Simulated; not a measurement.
**Os: response to strain**

Aim: deform Os (zz strain of -3 %) and compute stress, forces and field gradients with LAPW, PAW and all-electron datasets made for the crystal.

Method: DFT PBE, scalar-relativistic.

### Step 1. Starting point

Symmetry: Fm-3m, No. 225, cubic system. The conventional cell has a = 3.890 Å, b = 3.890 Å, c = 3.890 Å, α = 90.00°, β = 90.00°, γ = 90.00°. Os (site symmetry m-3m) has 12 Os at 2.75 Å as nearest neighbours.

Structure file:

```cif
data_structure
_symmetry_space_group_name_H-M 'Fm-3m'
_symmetry_Int_Tables_number 225
_cell_length_a 3.8900
_cell_length_b 3.8900
_cell_length_c 3.8900
_cell_angle_alpha 90.000
_cell_angle_beta 90.000
_cell_angle_gamma 90.000
_cell_volume 58.86
loop_
_atom_site_label
_atom_site_type_symbol
_atom_site_symmetry_multiplicity
_atom_site_Wyckoff_symbol
_atom_site_fract_x
_atom_site_fract_y
_atom_site_fract_z
_atom_site_occupancy
Os1 Os 4 a 0.00000 0.00000 0.00000 1
```

The file gives the conventional cell by its symmetry; the runs use the cell typed in the input.

### Step 2. After the deformation

Space group Fm-3m before, I4/mmm after.

### Step 3. Full-potential LAPW

input.yaml reads:

```yaml
crystal:
  lattice:
    - [0.0, 1.945, 1.88665]
    - [1.945, 0.0, 1.88665]
    - [1.945, 1.945, 0.0]
  atoms:
    - { symbol: Os, position: [0.0, 0.0, 0.0] }
kpoints:
  mp_grid: { grid: [14, 14, 14] }
  band_path:
    path:
      - [0.0, 0.0, 0.0]
      - [0.0, 0.5, 0.5]
      - [0.25, 0.75, 0.5]
      - [0.0, 0.5, 0.0]
      - [0.0, 0.0, 0.0]
      - [0.5, 0.5, 0.0]
      - [0.3828515251, 0.6171484749, 0.0]
      - [-0.3828515251, 0.3828515251, 0.0]
      - [0.0, 0.0, 0.0]
    npoints: 5
scf:
  occupations: { method: fermi_dirac, width: 0.05 }
hamiltonian:
  xc: pbe
  pseudopotentials: { kind: all_electron, lapw: { basis_error: 0.0005 } }
output:
  forces: true
  stress: true
  eigenvalues: true
```

Started as:

```console
dft run input.yaml --threads 1 --pin off --max-ram 3072MiB --backend cpu --events-out ev --progress --plain --runs-dir out
```

Log, cut to the lines that bear on the results:

```text
LAPW: plane waves up to 8.989 Å⁻¹, error target 5.0e-4 eV per atom; small_component_spin mean_spin; Os in spheres of 1.355 Å, 46 of its electrons in bands, Dirac shells []
[...]
Pseudopotentials: kind: all_electron
Pseudopotential: Os, LAPW, valence charge 46, Koelling and Harmon's equation, gaussian nucleus
Functional definition: PBE
[...]
Crystal: 1 atoms, lattice volume = 14.274 Å³
Basis set: ecut = 307.88308203682 eV, 169 PW (Γ), exchange–correlation at level 2
Bands: 28, of which v1, the nominal top of the filled ones, is band 23 counted from 1 (22 counted from 0)
Symmetry: 16 space group operations
Space group: I4/mmm (ITA 139), of the structure as read, at distance tolerance 2.4e-5 Å
k-points: 244 of 2744
[...]
SCF iter   1: F=—  HF=-469425.912327 eV  |F-HF|=—  |Δ(HF+E_count)|=         —  Δρ=2.56e-2  dr2=4.11e-2  ethr=8.87e-5  ⟨swp⟩=3.0  Hψ=42548  notcnv=0
[...]
the basis was enlarged: its passes take 157.1 KiB over the memory plan, 1 of 1 planned eigensolver slots
[...]
SCF iter   8: F=-469425.762988 eV  HF=-469425.762988 eV  |F-HF|=9.95e-9  |Δ(HF+E_count)|=   9.88e-8  Δρ=1.75e-5  dr2=3.42e-8  ethr=1.36e-9  ⟨swp⟩=2.0  Hψ=19864  notcnv=0
[...]
NSCF: frozen V_eff on 41 k-points
SCF converged after 8 iterations
Free energy (F): -469425.762988 eV
[...]
E sigma→0 (E₀):  -469425.758341 eV
Entropy (-TS):   -0.009296 eV (-9.296 meV/atom)
Fermi energy:    31.817482 eV
[...]
--- Forces (eV/Å), atoms counted from 1 ---
  atom   1  Os     0.00000000     0.00000000    -0.00000000
[...]
--- Stress (GPa, compression-positive) ---
       -1.092139       0.000000      -0.000000
        0.000000      -1.092139      -0.000000
       -0.000000      -0.000000       8.205308
  P = ⅓ Tr σ = 2.0070 GPa (20.070 kbar)
--- Band table (eV; the first three rows and the last of 244) ---
[...]
```

It took 33 s on 1 thread of Arm Neoverse V2, shared host; peak memory 0.51 GiB.

In short: pressure 2.01 GPa; no gap.

### Step 4. PAW with frozen cores

input.yaml reads:

```yaml
crystal:
  lattice:
    - [0.0, 1.945, 1.88665]
    - [1.945, 0.0, 1.88665]
    - [1.945, 1.945, 0.0]
  atoms:
    - { symbol: Os, position: [0.0, 0.0, 0.0] }
kpoints:
  mp_grid: { grid: [14, 14, 14] }
scf:
  occupations: { method: fermi_dirac, width: 0.05 }
hamiltonian:
  xc: pbe
  pseudopotentials: { kind: paw }
output:
  forces: true
  stress: true
  eigenvalues: true
  efg: { contact_densities: true }
```

Started as:

```console
dft run input.yaml --threads 1 --pin off --max-ram 3072MiB --backend cpu --events-out ev --progress --plain --runs-dir out
```

Log, cut to the lines that bear on the results:

```text
Os: output.efg is read without spin–orbit coupling, which moves field gradients at and beside such atoms by some per cent and up to a factor of two; PAW files take it under magnetization.noncollinear and magnetization.spin_orbit
[...]
Pseudopotentials: kind: paw
Pseudopotential: Os, paw, valence charge 16, recommended cutoff 420 eV (normal)
[... 1 set-up line as earlier in the session ...]
[...]
Crystal: 1 atoms, lattice volume = 14.274 Å³
Basis set: ecut = 420 eV, 275 PW (Γ), exchange–correlation on 40×40×40 points (8 copies of the dense FFT grid, shifted against one another)
Bands: 12, of which v1, the nominal top of the filled ones, is band 8 counted from 1 (7 counted from 0)
[... 2 set-up lines as earlier in the session ...]
k-points: 244 of 2744
[...]
SCF converged after 6 iterations
Free energy (F): -11384.396741 eV
[...]
E sigma→0 (E₀):  -11384.392094 eV
Entropy (-TS):   -0.009294 eV (-9.294 meV/atom)
Fermi energy:    25.237894 eV
[...]
--- Forces (eV/Å), atoms counted from 1 ---
  atom   1  Os     0.00000000    -0.00000000     0.00000000
[...]
--- Stress (GPa, compression-positive) ---
       -1.092127       0.000000      -0.000000
        0.000000      -1.092127      -0.000000
       -0.000000      -0.000000       8.215269
  P = ⅓ Tr σ = 2.0103 GPa (20.103 kbar)
--- PAW observables at the nuclei: V_zz in 10²¹ V/m², potentials from the cell's mean, atoms counted from 1 ---
  atom   1  Os V_zz =    +0.056996   η = 0.0000   by run symmetry: allowed
            electrostatic potential = -15469.288680 V   contact ρ = 10311555.928198 e/Å³
--- Band table (eV; the first three rows and the last of 244) ---
  k-point 0: bands = ["-61.1576", "-20.0767", "-20.0767", "-20.0693", "14.6190", "22.2310", "22.2310", "22.6505", "25.0536", "25.6006", "38.6527", "43.9019"]
[...]
```

It took 3.2 s on 1 thread of Arm Neoverse V2, shared host; peak memory 0.35 GiB.

In short: pressure 2.01 GPa; no gap; Vzz Os 0.06 (η = 0.00) (10²¹ V/m²).

### Step 5. Datasets made for this crystal

Edit input.yaml of step 4 so:

```diff
@@ -13,3 +13,3 @@
   xc: pbe
-  pseudopotentials: { kind: paw }
+  pseudopotentials: { kind: all_electron, datasets: crystal }
 output:
```

Started as:

```console
dft run input.yaml --threads 1 --pin off --max-ram 3072MiB --backend cpu --events-out ev --progress --plain --runs-dir out
```

Log, cut to the lines that bear on the results:

```text
[...]
Os: output.efg is read without spin–orbit coupling, which moves field gradients at and beside such atoms by some per cent and up to a factor of two; PAW files take it under magnetization.noncollinear and magnetization.spin_orbit
[...]
[... 1 set-up line as earlier in the session ...]
Pseudopotential: Os, paw, valence charge 30, recommended cutoff 300 eV (normal), Koelling and Harmon's equation, gaussian nucleus
[... 1 set-up line as earlier in the session ...]
[...]
Crystal: 1 atoms, lattice volume = 14.274 Å³
Basis set: ecut = 300 eV, 169 PW (Γ), exchange–correlation on 32×32×32 points (8 copies of the dense FFT grid, shifted against one another)
Bands: 8, of which v1, the nominal top of the filled ones, is band 4 counted from 1 (3 counted from 0)
[... 2 set-up lines as earlier in the session ...]
k-points: 244 of 2744
[...]
Fermi energy:    31.817452 eV
[...]
  The terms above E_closure are by the made datasets' own strengths, without shells solved beside the bands.
--- Forces (eV/Å), atoms counted from 1 ---
  atom   1  Os     0.00000000     0.00000000    -0.00000000
[...]
--- Stress (GPa, compression-positive) ---
       -1.091182       0.000000      -0.000000
        0.000000      -1.091182      -0.000000
       -0.000000      -0.000000       8.206554
  P = ⅓ Tr σ = 2.0081 GPa (20.081 kbar)
  It holds what live shells' own plane waves past their cutoff add
--- PAW observables at the nuclei: V_zz in 10²¹ V/m², potentials from the cell's mean, atoms counted from 1 ---
  atom   1  Os V_zz =    +0.068640   η = 0.0000   by run symmetry: allowed
            electrostatic potential = -15469.241688 V   contact ρ = 10306067.716239 e/Å³
--- Band table (eV; the first three rows and the last of 244) ---
  k-point 0: bands = ["21.2063", "28.8127", "28.8127", "29.2322", "31.6339", "32.1810", "45.2220"]
[...]
```

Run time: 10 s. Hardware: 1 thread of Arm Neoverse V2, shared host; peak memory 0.48 GiB.

In short: pressure 2.01 GPa; no gap; Vzz Os 0.07 (η = 0.00) (10²¹ V/m²).

### Step 6. Stress and forces compared

Stress (GPa, compression positive):

| method | xx | yy | zz | yz | xz | xy |
| --- | --- | --- | --- | --- | --- | --- |
| LAPW | -1.09 | -1.09 | 8.21 | 0.00 | 0.00 | 0.00 |
| PAW | -1.09 | -1.09 | 8.22 | 0.00 | 0.00 | 0.00 |
| crystal datasets | -1.09 | -1.09 | 8.21 | 0.00 | 0.00 | 0.00 |

```
          method  pressure (GPa)  Vzz Os (10²¹ V/m²)  SCF cycles, all passes
            LAPW            2.01                   –                       8
             PAW            2.01                0.06                       6
crystal datasets            2.01                0.07                       7
```

### Step 7. Outcome

| quantity | value |
| --- | --- |
| pressure | LAPW 2.01, PAW 2.01, crystal datasets 2.01 GPa |
| largest shear or deviatoric stress (LAPW) | 6.20 GPa |

**Reading.** The largest part of the stress beyond the pressure is 6.20 GPa in size, in the zz component. No run of the undeformed cell stands beside it, so the pressure holds what the given cell had before the change. PAW: stress within 0.01 GPa of LAPW. Crystal datasets: stress within 0.01 GPa of LAPW. Spin-orbit coupling is left out, though the cell holds Os; in elements this heavy it can shift bands and gaps by tenths of an eV.
